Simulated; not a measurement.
# BaIn4: candidate structures, part 3 of 3

Aim: relax 2 candidate structures of BaIn4 by the same steps and rank them by energy.

DFT PBE, scalar-relativistic, plane waves, PAW. Earlier steps stand in the parts before.

## (7) The relaxation (candidate B)

Contents of input.yaml:

```yaml
crystal:
  lattice:
    - [-3.8240241811, 3.8240241811, 3.8240241811]
    - [3.8240241811, -3.8240241811, 3.8240241811]
    - [3.8240241811, 3.8240241811, -3.8240241811]
  atoms:
    - { symbol: Ba, position: [0.0, 0.0, 0.0] }
    - { symbol: In, position: [0.5, 0.5, 0.5] }
    - { symbol: In, position: [0.5, 0.0, 0.0] }
    - { symbol: In, position: [0.0, 0.0, 0.5] }
    - { symbol: In, position: [0.0, 0.5, 0.0] }
basis:
  ecutwfc: 420
kpoints:
  mp_grid: { grid: [8, 8, 8] }
hamiltonian:
  xc: pbe
scf:
  occupations: { method: gaussian, width: 0.1 }
output:
  forces: true
  stress: true
  eigenvalues: true
  write_density: true
  write_potential: true
  elf: true
  volumetric_format: npy
relax:
  adjacent_minimum: "off"
  f_tol: 0.01
  max_steps: 80
  cell: { stress_tol: 0.05 }
```

The run is started by

```bash
$ dft run input.yaml --threads 1 --pin off --max-ram 2560MiB --backend cpu --events-out ev --progress --plain --runs-dir out
```

Standard output:

```text
Warning: RAYON_NUM_THREADS=1 ignored (pool sized by the plan → 1); use --threads N
Engine: dft, x86_64-unknown-linux-gnu
Pseudopotentials: kind: paw
Pseudopotential: Ba, paw, valence charge 10, recommended cutoff 420 eV (normal), Ba.paw
Pseudopotential: In, paw, valence charge 13, recommended cutoff 420 eV (normal), In.paw
Functional definition: PBE
  parameter kappa = 0.804
  parameter beta = 0.06672455060314922
  exchange = pbe_x(kappa = kappa, mu = beta*pi^2/3)
  correlation = pbe_c(beta = beta)
Crystal: 5 atoms, lattice volume = 223.677 Å³
Basis set: ecut = 420 eV, 4321 PW (Γ), exchange–correlation on 90×90×90 points (8 copies of the dense FFT grid, shifted against one another)
Bands: 38, of which v1, the nominal top of the filled ones, is band 31 counted from 1 (30 counted from 0)
Symmetry: 48 space group operations
Space group: Im-3m (ITA 229), of the structure as read, at distance tolerance 6.1e-5 Å
k-points: 29 of 512
Non-local potential: Ba, projectors of the file, l = 0: 3, l = 1: 2, l = 2: 2, l = 3: 2
Non-local potential: In, projectors of the file, l = 0: 2, l = 1: 2, l = 2: 2, l = 3: 2
PAW form: soft (Blöchl's): semilocal exchange-correlation on the pseudo side does not see the compensation charge
PAW one-centre angular grid: Ba, 194 points (default); XC on 64 Gauss nodes
PAW one-centre angular grid: In, 590 points (default); XC on 64 Gauss nodes
Initial density: superposition of atomic densities (neutral atoms: chi_scale 0, normalization atom), corrected by the library's trained network
Initial wavefunctions: pseudopotential atomic-orbital guess
Functional: x = pbe(κ = 0.804, μ = 0.2195149727645171), c = pbe(β = 0.06672455060314922)
SCF iter   1: F=—  HF=-28338.651209 eV  |F-HF|=—  |Δ(HF+E_count)|=         —  Δρ=2.68e-3  dr2=7.14e-2  ethr=1.77e-3  ⟨swp⟩=9.2  Hψ=5282  notcnv=0
preconditioner: auto → LDOS  [metal: Δε(μ)=0.018 eV  Ē_g=13.319 eV  σ=0.100 eV  W_gap=0.10  n_scr=42 (ndim 8)  ℏωp=19.2 eV  f_vac=0.050  D(μ)=9.18/eV (n_scr^D=78)  β→1.0]
SCF iter   2: F=—  HF=-28338.632174 eV  |F-HF|=—  |Δ(HF+E_count)|=   1.90e-2  Δρ=1.85e-3  dr2=2.24e-2  ethr=1.15e-4  ⟨swp⟩=1.9  Hψ=2064  notcnv=0
SCF iter   3: F=—  HF=-28338.629279 eV  |F-HF|=—  |Δ(HF+E_count)|=   2.90e-3  Δρ=1.72e-3  dr2=7.12e-3  ethr=3.61e-5  ⟨swp⟩=2.1  Hψ=2080  notcnv=0
SCF iter   4: F=—  HF=-28338.627201 eV  |F-HF|=—  |Δ(HF+E_count)|=   2.08e-3  Δρ=4.81e-4  dr2=8.46e-4  ethr=1.15e-5  ⟨swp⟩=2.0  Hψ=1919  notcnv=0
SCF iter   5: F=—  HF=-28338.627242 eV  |F-HF|=—  |Δ(HF+E_count)|=   4.12e-5  Δρ=1.10e-4  dr2=4.52e-5  ethr=1.36e-6  ⟨swp⟩=3.0  Hψ=2124  notcnv=0
SCF iter   6: F=—  HF=-28338.627198 eV  |F-HF|=—  |Δ(HF+E_count)|=   4.38e-5  Δρ=2.57e-5  dr2=2.70e-6  ethr=7.30e-8  ⟨swp⟩=2.0  Hψ=1451  notcnv=0  defer=9
SCF iter   7: F=—  HF=-28338.627199 eV  |F-HF|=—  |Δ(HF+E_count)|=   6.63e-7  Δρ=7.31e-6  dr2=1.29e-7  ethr=4.35e-9  ⟨swp⟩=2.3  Hψ=1951  notcnv=0  defer=9
SCF iter   8: F=-28338.627199 eV  HF=-28338.627199 eV  |F-HF|=9.00e-9  |Δ(HF+E_count)|=   1.41e-7  Δρ=1.11e-6  dr2=4.01e-9  ethr=1.61e-10  ⟨swp⟩=14.3  Hψ=8479  notcnv=0
SCF 1 converged in 8 iterations: F = -28338.627199 eV  dr2 = 4.01e-9
relax step   1: F+E_penalty+E_count = -28338.62719904 eV  Δ(F+E_penalty+E_count) = +0.000e0 eV  max|allowed force component| = 1.720e-29 eV/Å  Δτ_max = 0.0000 Å  P = +0.072 GPa  Ω = 223.677 Å³  (8 SCF iters, dr2 threshold 1.00e-7 eV, accepted)
Crystal: 5 atoms, lattice volume = 224.224 Å³
Initial density: handed on by an earlier stage of this run
Initial wavefunctions: those handed on with the density
iter 1 solved again at ethr=1.13e-7 eV; its pass at ethr=3.10e-3 eV (dr2=6.99e-5 eV) is discarded
SCF iter   1: F=—  HF=-28338.627408 eV  |F-HF|=—  |Δ(HF+E_count)|=         —  Δρ=8.65e-5  dr2=7.78e-5  ethr=1.13e-7  ⟨swp⟩=2.1  Hψ=5495  notcnv=0
preconditioner: auto → LDOS  [metal: Δε(μ)=0.022 eV  Ē_g=13.353 eV  σ=0.100 eV  W_gap=0.12  n_scr=42 (ndim 8)  ℏωp=19.2 eV  f_vac=0.050  D(μ)=9.57/eV (n_scr^D=78)  β→1.0]
SCF iter   2: F=—  HF=-28338.627396 eV  |F-HF|=—  |Δ(HF+E_count)|=   1.20e-5  Δρ=5.58e-5  dr2=1.64e-5  ethr=1.13e-7  ⟨swp⟩=3.0  Hψ=1986  notcnv=0
SCF iter   3: F=—  HF=-28338.627391 eV  |F-HF|=—  |Δ(HF+E_count)|=   4.63e-6  Δρ=4.91e-5  dr2=8.49e-6  ethr=2.65e-8  ⟨swp⟩=2.0  Hψ=1965  notcnv=0
SCF iter   4: F=—  HF=-28338.627325 eV  |F-HF|=—  |Δ(HF+E_count)|=   6.61e-5  Δρ=1.54e-5  dr2=9.66e-7  ethr=1.37e-8  ⟨swp⟩=2.0  Hψ=1972  notcnv=0
SCF iter   5: F=—  HF=-28338.627325 eV  |F-HF|=—  |Δ(HF+E_count)|=   1.99e-8  Δρ=3.82e-6  dr2=5.44e-8  ethr=1.56e-9  ⟨swp⟩=3.0  Hψ=2148  notcnv=0
SCF iter   6: F=-28338.627325 eV  HF=-28338.627325 eV  |F-HF|=9.71e-10  |Δ(HF+E_count)|=   1.42e-8  Δρ=7.93e-7  dr2=3.00e-9  ethr=2.10e-11  ⟨swp⟩=8.6  Hψ=7107  notcnv=0
SCF 2 converged in 6 iterations: F = -28338.627325 eV  dr2 = 3.00e-9
relax step   2: F+E_penalty+E_count = -28338.62732534 eV  Δ(F+E_penalty+E_count) = -1.263e-4 eV  max|allowed force component| = 1.353e-28 eV/Å  Δτ_max = 0.0000 Å  P = +0.040 GPa  Ω = 224.224 Å³  energy of the carried Pulay correction = -6.517e-5 eV  (6 SCF iters, dr2 threshold 1.30e-8 eV, accepted)
Initial wavefunctions: pseudopotential atomic-orbital guess (no wavefunctions were taken with the density)
iter 1 solved again at ethr=1.32e-6 eV; its pass at ethr=3.10e-3 eV (dr2=8.16e-4 eV) is discarded
SCF iter   1: F=—  HF=-28338.627447 eV  |F-HF|=—  |Δ(HF+E_count)|=         —  Δρ=6.40e-6  dr2=4.72e-8  ethr=1.32e-6  ⟨swp⟩=2.5  Hψ=7568  notcnv=0
eigensolver tolerance schedule: the retry pair's looser diagonalisation over-reported the residual by 17264.91 of it (diagonalisation noise at an unbounded share of the residual, at the tolerance the schedule requests for it); recorded, not acted on — ethr = c·dr2/N_el stays at c = 1.0e-1
preconditioner: auto → LDOS  [metal: Δε(μ)=0.019 eV  Ē_g=13.351 eV  σ=0.100 eV  W_gap=0.10  n_scr=42 (ndim 8)  ℏωp=19.2 eV  f_vac=0.050  D(μ)=9.56/eV (n_scr^D=78)  β→1.0]
SCF iter   2: F=—  HF=-28338.627392 eV  |F-HF|=—  |Δ(HF+E_count)|=   5.47e-5  Δρ=7.12e-6  dr2=6.82e-8  ethr=7.62e-11  ⟨swp⟩=3.4  Hψ=2977  notcnv=0
SCF iter   3: F=—  HF=-28338.627392 eV  |F-HF|=—  |Δ(HF+E_count)|=   3.33e-8  Δρ=1.39e-6  dr2=3.65e-9  ethr=7.62e-11  ⟨swp⟩=2.0  Hψ=1885  notcnv=0
SCF iter   4: F=—  HF=-28338.627392 eV  |F-HF|=—  |Δ(HF+E_count)|=  3.13e-10  Δρ=7.17e-7  dr2=1.14e-9  ethr=5.89e-12  ⟨swp⟩=1.9  Hψ=1178  notcnv=0
SCF iter   5: F=—  HF=-28338.627392 eV  |F-HF|=—  |Δ(HF+E_count)|=  3.20e-10  Δρ=9.81e-8  dr2=8.63e-11  ethr=1.83e-12  ⟨swp⟩=2.0  Hψ=1979  notcnv=0
SCF iter   6: F=-28338.627392 eV  HF=-28338.627392 eV  |F-HF|=1.09e-11  |Δ(HF+E_count)|=  1.09e-11  Δρ=2.49e-8  dr2=3.66e-12  ethr=1.00e-12  ⟨swp⟩=7.5  Hψ=5599  notcnv=0
SCF 3 converged in 6 iterations: F = -28338.627392 eV  dr2 = 3.66e-12
relax step   3: F+E_penalty+E_count = -28338.62739189 eV  Δ(F+E_penalty+E_count) = -6.655e-5 eV  max|allowed force component| = 9.719e-29 eV/Å  Δτ_max = 0.0000 Å  P = +0.040 GPa  Ω = 224.224 Å³  stress off target by 4.01e-2 GPa  SCF on the basis re-selected at this cell (its energy is not comparable with the rows above)  (6 SCF iters)
basis re-selected at this cell: Δ(F+E_penalty+E_count) = -6.655e-5 eV, ΔP = -0.000 GPa vs the last step (what re-selecting the basis moved, of the pressure what is left beyond the Pulay correction that the steps carried, after the strain that the cell walked since its last selection, with what the two solves' SCF thresholds leave and, on support functions, any second-order correction that the steps lacked; it is no measure of the basis error at this ecutwfc). This SCF's stress stands 4.01e-2 GPa from its target on what of the cell is left free (relax.cell.stress_tol is 5.00e-2 GPa) and its largest allowed force component is 9.72e-29 eV/Å (relax.f_tol is 1.00e-2 eV/Å): within both
SCF converged after 6 iterations
Free energy (F): -28338.627392 eV
Harris-Foulkes:  -28338.627392 eV  (|F-HF|=1.09e-11)
Internal energy: -28338.579583 eV  (E = F + TS)
E sigma→0 (E₀):  -28338.603487 eV
Entropy (-TS):   -0.047809 eV (-9.562 meV/atom)
Fermi energy:    5.207240 eV
--- Per-component energies (eV) ---
  E_band       = -436.095002
  E_kinetic    = 1128.021534
  E_local      = -6241.322218  (includes V_loc(G=0)·N_el)
  E_nonlocal   = 1520.155416
  E_hartree    = 2455.899907
  E_xc         = -1028.451437
  E_vxc        = -530.147608  (∫ρ·V_xc dr)
  E_paw        = -21830.044369  (= ΣΔE_a)
  E_vpaw       = -1224.602052  (= ΣTr[D̂ρ^β])
  E_aug_tail   = 0.000101  (compensation charges beyond the density's cutoff)
  E_ewald      = -4342.838517
  E_smearing   = -0.047809  (= −TS)
  E_closure    = -0.000000  (closes the sum)
  Σ components = -28338.627392   (vs F -28338.627392, Δ=0.00e0)
--- Forces (eV/Å), atoms counted from 1 ---
  atom   1  Ba    -0.00000000     0.00000000    -0.00000000
  atom   2  In     0.00000000     0.00000000     0.00000000
  atom   3  In     0.00000000    -0.00000000    -0.00000000
  atom   4  In     0.00000000     0.00000000    -0.00000000
  atom   5  In     0.00000000     0.00000000     0.00000000
  max |Σ_I F_I| component: 4.46e-28 eV/Å
--- Stress (GPa, compression-positive) ---
        0.040147       0.000000       0.000000
        0.000000       0.040147       0.000000
        0.000000      -0.000000       0.040147
  P = ⅓ Tr σ = 0.0401 GPa (0.401 kbar)
--- Band table (eV; the first three rows and the last of 29) ---
  k-point 0: bands = ["-22.5073", "-9.4750", "-9.4750", "-9.4630", "-9.4457", "-9.4457", "-9.4457", "-9.4171", "-9.4171", "-9.4171", "-9.4102", "-9.4102", "-9.3786", "-9.3786", "-9.3786", "-9.3539", "-9.3539", "-9.3539", "-9.3160", "-9.3160", "-9.3160", "-7.9422", "-7.9422", "-7.9422", "-1.2659", "1.1538", "1.1538", "1.1538", "4.9834", "4.9834", "4.9834", "5.4584", "5.4584", "5.4584", "7.0284", "7.0284", "9.0334", "9.0334"]
  k-point 1: bands = ["-22.5070", "-9.4800", "-9.4720", "-9.4707", "-9.4552", "-9.4516", "-9.4448", "-9.4196", "-9.4156", "-9.4151", "-9.4084", "-9.4079", "-9.3810", "-9.3791", "-9.3784", "-9.3560", "-9.3546", "-9.3545", "-9.3221", "-9.3191", "-9.3187", "-7.9391", "-7.9281", "-7.9187", "-1.1795", "1.0683", "1.1030", "1.1933", "4.9273", "4.9738", "5.1890", "5.2452", "5.4591", "5.4617", "7.0870", "7.2564", "8.5152", "8.7226"]
  k-point 2: bands = ["-22.5063", "-9.5298", "-9.4797", "-9.4661", "-9.4583", "-9.4532", "-9.4428", "-9.4256", "-9.4100", "-9.4095", "-9.4031", "-9.4014", "-9.3880", "-9.3795", "-9.3779", "-9.3617", "-9.3559", "-9.3557", "-9.3386", "-9.3268", "-9.3261", "-7.9316", "-7.8948", "-7.8648", "-0.9332", "0.8232", "0.9910", "1.2948", "4.6458", "4.9436", "5.0677", "5.4412", "5.4964", "5.7614", "7.0690", "7.2802", "8.1101", "8.2814"]
  k-point 28: bands = ["-22.5035", "-9.6103", "-9.6103", "-9.6103", "-9.4663", "-9.4663", "-9.4663", "-9.4127", "-9.4022", "-9.4022", "-9.4022", "-9.3757", "-9.3757", "-9.3757", "-9.3701", "-9.3701", "-9.3701", "-9.3532", "-9.3532", "-9.3124", "-9.3124", "-7.7714", "-7.7714", "-7.7714", "0.5034", "0.5034", "0.5034", "2.8626", "3.3429", "3.3429", "3.4158", "4.7609", "4.7609", "4.7609", "8.7937", "8.7937", "8.7937", "9.4164"]
--- Relaxed structure (2 steps of the walk, 2 accepted, 1 SCFs on fresh bases) ---
  F+E_penalty+E_count = -28338.62739189 eV   max|allowed force component| = 9.719e-29 eV/Å   (the final SCF, on the basis selected at the relaxed cell)
  cell:  # Å, volume = 224.2238 Å³
    - [-3.8271359167119754, 3.8271359167119754, 3.8271359167119754]
    - [3.8271359167119754, -3.8271359167119754, 3.8271359167119754]
    - [3.8271359167119754, 3.8271359167119754, -3.8271359167119754]
  atoms:
    - { symbol: Ba, position: [4.9347498215276e-37, -3.0247885118665853e-37, -2.541150240321526e-38] }
    - { symbol: In, position: [0.49999999999999994, 0.49999999999999994, 0.49999999999999994] }
    - { symbol: In, position: [0.49999999999999994, 0.0, 0.0] }
    - { symbol: In, position: [0.0, 0.0, 0.49999999999999994] }
    - { symbol: In, position: [0.0, 0.49999999999999994, 0.0] }
```

It took 89 s on 1 thread of Intel Xeon Platinum 8259CL at 2.50GHz (Skylake/Cascade Lake), shared host; peak memory 0.63 GiB.

Step by step:

| step | E - E(step 1) (eV/cell) | largest force component (eV/Å) | pressure (GPa) | volume (Å³) |
| --- | --- | --- | --- | --- |
| 1 | 0.0000 | 0.0000 | 0.07 | 223.68 |
| 2 | -0.0001 | 0.0000 | 0.04 | 224.22 |
| 3 | -0.0002 | 0.0000 | 0.04 | 224.22 |

Step 1 is the start. Step 3 repeats the geometry before it on a plane-wave basis chosen anew for that cell, so its energy need not be comparable with the rows above.

Lengths and angles in the start's conventional setting:

|  | before | after | change |
| --- | --- | --- | --- |
| a (Å) | 7.648 | 7.654 | +0.1 % |
| b (Å) | 7.648 | 7.654 | +0.1 % |
| c (Å) | 7.648 | 7.654 | +0.1 % |
| volume (Å³/atom) | 44.74 | 44.84 | +0.2 % |
| shortest distance (Å) | 3.312 | 3.314 | +0.1 % |
| space group (0.01 Å) | Im-3m | Im-3m | same |

The run keeps the 48 symmetry operations of the start, so it could not have lowered the symmetry.

The maps below are laid out on this run's own conventional cell (a, b, c = 7.654, 7.654, 7.654 Å).

Density in a lattice plane of the grid's cell (edges 7.65 and 7.65 Å, at 0.250 of the third edge), which holds In.

Values in e/Å³, 12 rows by 12 columns:
```
 0.05  0.07  0.14  0.20  0.12  0.04  0.03  0.04  0.12  0.20  0.14  0.07
 0.07  0.14  0.84  2.97  0.83  0.12  0.05  0.12  0.83  2.96  0.84  0.14
 0.08  0.20  2.96 12.92  2.96  0.20  0.08  0.20  2.96 12.92  2.96  0.20
 0.05  0.12  0.83  2.97  0.84  0.14  0.07  0.14  0.84  2.96  0.83  0.12
 0.03  0.04  0.12  0.20  0.14  0.07  0.05  0.07  0.14  0.20  0.12  0.04
 0.02  0.03  0.05  0.08  0.07  0.05  0.04  0.05  0.07  0.08  0.05  0.03
 0.03  0.04  0.12  0.20  0.14  0.07  0.05  0.07  0.14  0.20  0.12  0.04
 0.05  0.12  0.83  2.97  0.84  0.14  0.07  0.14  0.84  2.96  0.83  0.12
 0.08  0.20  2.97 12.92  2.97  0.20  0.08  0.20  2.97 12.92  2.97  0.20
 0.07  0.14  0.84  2.97  0.83  0.12  0.05  0.12  0.83  2.96  0.84  0.14
 0.05  0.07  0.14  0.20  0.12  0.04  0.03  0.04  0.12  0.20  0.14  0.07
 0.04  0.05  0.07  0.08  0.05  0.03  0.02  0.03  0.05  0.08  0.07  0.05
```
Columns run along the first of these edges and rows up along the second, over one cell in 12 and 12 even steps from the bottom left corner. Atoms in the plane (fractional): In at (0.25, 0.25), In at (0.75, 0.25), In at (0.25, 0.75), In at (0.75, 0.75).

ELF in the same plane.

Values, 12 rows by 12 columns:
```
0.09 0.23 0.36 0.31 0.32 0.24 0.11 0.24 0.32 0.31 0.36 0.23
0.28 0.36 0.29 0.18 0.30 0.32 0.24 0.32 0.30 0.18 0.29 0.36
0.33 0.31 0.18 0.00 0.18 0.31 0.33 0.31 0.18 0.00 0.18 0.31
0.24 0.32 0.30 0.18 0.29 0.36 0.28 0.36 0.29 0.18 0.30 0.32
0.11 0.24 0.32 0.31 0.36 0.23 0.09 0.23 0.36 0.31 0.32 0.24
0.05 0.11 0.24 0.33 0.28 0.09 0.04 0.09 0.28 0.33 0.24 0.11
0.11 0.24 0.32 0.31 0.36 0.23 0.09 0.23 0.36 0.31 0.32 0.24
0.24 0.32 0.30 0.18 0.29 0.36 0.28 0.36 0.29 0.18 0.30 0.32
0.33 0.31 0.18 0.00 0.18 0.31 0.33 0.31 0.18 0.00 0.18 0.31
0.28 0.36 0.29 0.18 0.30 0.32 0.24 0.32 0.30 0.18 0.29 0.36
0.09 0.23 0.36 0.31 0.32 0.24 0.11 0.24 0.32 0.31 0.36 0.23
0.04 0.09 0.28 0.33 0.24 0.11 0.05 0.11 0.24 0.33 0.28 0.09
```
Columns run along the first of these edges and rows up along the second, over one cell in 12 and 12 even steps from the bottom left corner. Atoms in the plane (fractional): In at (0.25, 0.25), In at (0.75, 0.25), In at (0.25, 0.75), In at (0.75, 0.75).

Both are smooth fields of the valence electrons: close to the nuclei they are not physical.

## (8) Changing settings: xc lda, dr2_threshold 1.0e-08

Contents of input.yaml:

```yaml
crystal:
  lattice:
    - [-3.8271359167, 3.8271359167, 3.8271359167]
    - [3.8271359167, -3.8271359167, 3.8271359167]
    - [3.8271359167, 3.8271359167, -3.8271359167]
  atoms:
    - { symbol: Ba, position: [0.0, 0.0, 0.0] }
    - { symbol: In, position: [0.5, 0.5, 0.5] }
    - { symbol: In, position: [0.5, 0.0, 0.0] }
    - { symbol: In, position: [0.0, 0.0, 0.5] }
    - { symbol: In, position: [0.0, 0.5, 0.0] }
basis:
  ecutwfc: 420
kpoints:
  mp_grid: { grid: [8, 8, 8] }
hamiltonian:
  xc: lda
scf:
  occupations: { method: gaussian, width: 0.1 }
  convergence: { dr2_threshold: 1.0e-08 }
output:
  forces: true
  eigenvalues: true
  stress: true
```

The run is started by

```bash
$ dft run input.yaml --threads 1 --pin off --max-ram 2560MiB --backend cpu --events-out ev --progress --plain --runs-dir out
```

Standard output, shortened:

```text
Warning: output.stress: scf.convergence.dr2_threshold = 1e-8 eV is looser than the 5e-10 eV advised for a printed stress (1e-10 eV for each atom of the cell: 5). What an SCF threshold leaves in a stress goes as its square root, and in the free energy as the threshold itself, and one [...]
Warning: RAYON_NUM_THREADS=1 ignored (pool sized by the plan → 1); use --threads N
[...]
[... 3 set-up lines as earlier in the session ...]
[...]
Entropy (-TS):   -0.047631 eV (-9.526 meV/atom)
Fermi energy:    4.876165 eV
[...]
--- Forces (eV/Å), atoms counted from 1 ---
  atom   1  Ba     0.00000000    -0.00000000     0.00000000
  atom   2  In     0.00000000     0.00000000     0.00000000
  atom   3  In     0.00000000     0.00000000    -0.00000000
  atom   4  In     0.00000000     0.00000000     0.00000000
  atom   5  In     0.00000000    -0.00000000     0.00000000
[...]
--- Stress (GPa, compression-positive) ---
       -1.982426       0.000000      -0.000000
        0.000000      -1.982426       0.000000
       -0.000000      -0.000000      -1.982426
  P = ⅓ Tr σ = -1.9824 GPa (-19.824 kbar)
--- Band table (eV; the first three rows and the last of 29) ---
[...]
```

Run time: 32 s. Hardware: 1 thread of Intel Xeon Platinum 8259CL at 2.50GHz (Skylake/Cascade Lake), shared host; peak memory 0.56 GiB.

| run | ending | energy change | pressure (GPa) | gap (eV) | force (eV/Å) | cycles | time |
| --- | --- | --- | --- | --- | --- | --- | --- |
| step 7 | converged | - | 0.0 | 0.00 | 0.00 | - | 89 s |
| variant | converged | not comparable | -2.0 | 0.00 | 0.00 | 8 | 32 s |

Total energies don't compare across a change of functional; the pressure goes from 0.0 to -2.0 GPa. At this fixed cell a lower pressure means that this functional prefers a smaller volume than the reference.

## (9) What came out

The summary covers parts 1 to 3. Changes of volume or cell count from the first structure of part 1.

Formation energies count from the elements, computed with the same settings in runs not shown here.

```
candidate                                                              start  space group at the end  atoms  volume (Å³/atom)  energy above the lowest (meV/atom)  gap on the mesh (eV)  formation energy (eV/atom)
        A  structure listed in a database for this formula (I4/mmm, No. 139)                  I4/mmm      5             31.35                                 0.0                  0.00                      -0.372
        B                                         SiF4 type (I-43m, No. 217)                   Im-3m      5             44.84                               834.8                  0.00                      +0.463
```

What this shows: A (I4/mmm) is lowest, 835 meV/atom under B. Other structures, not tried here, may lie lower. Candidate B ended in another space group than at the start: I-43m to Im-3m. With -0.37 eV/atom the lowest lies under the elements, which doesn't yet make it stable against other compounds of them. Where forces pass 15 eV/Å atoms stand far too close, the PAW spheres overlap strongly and those numbers are rough.
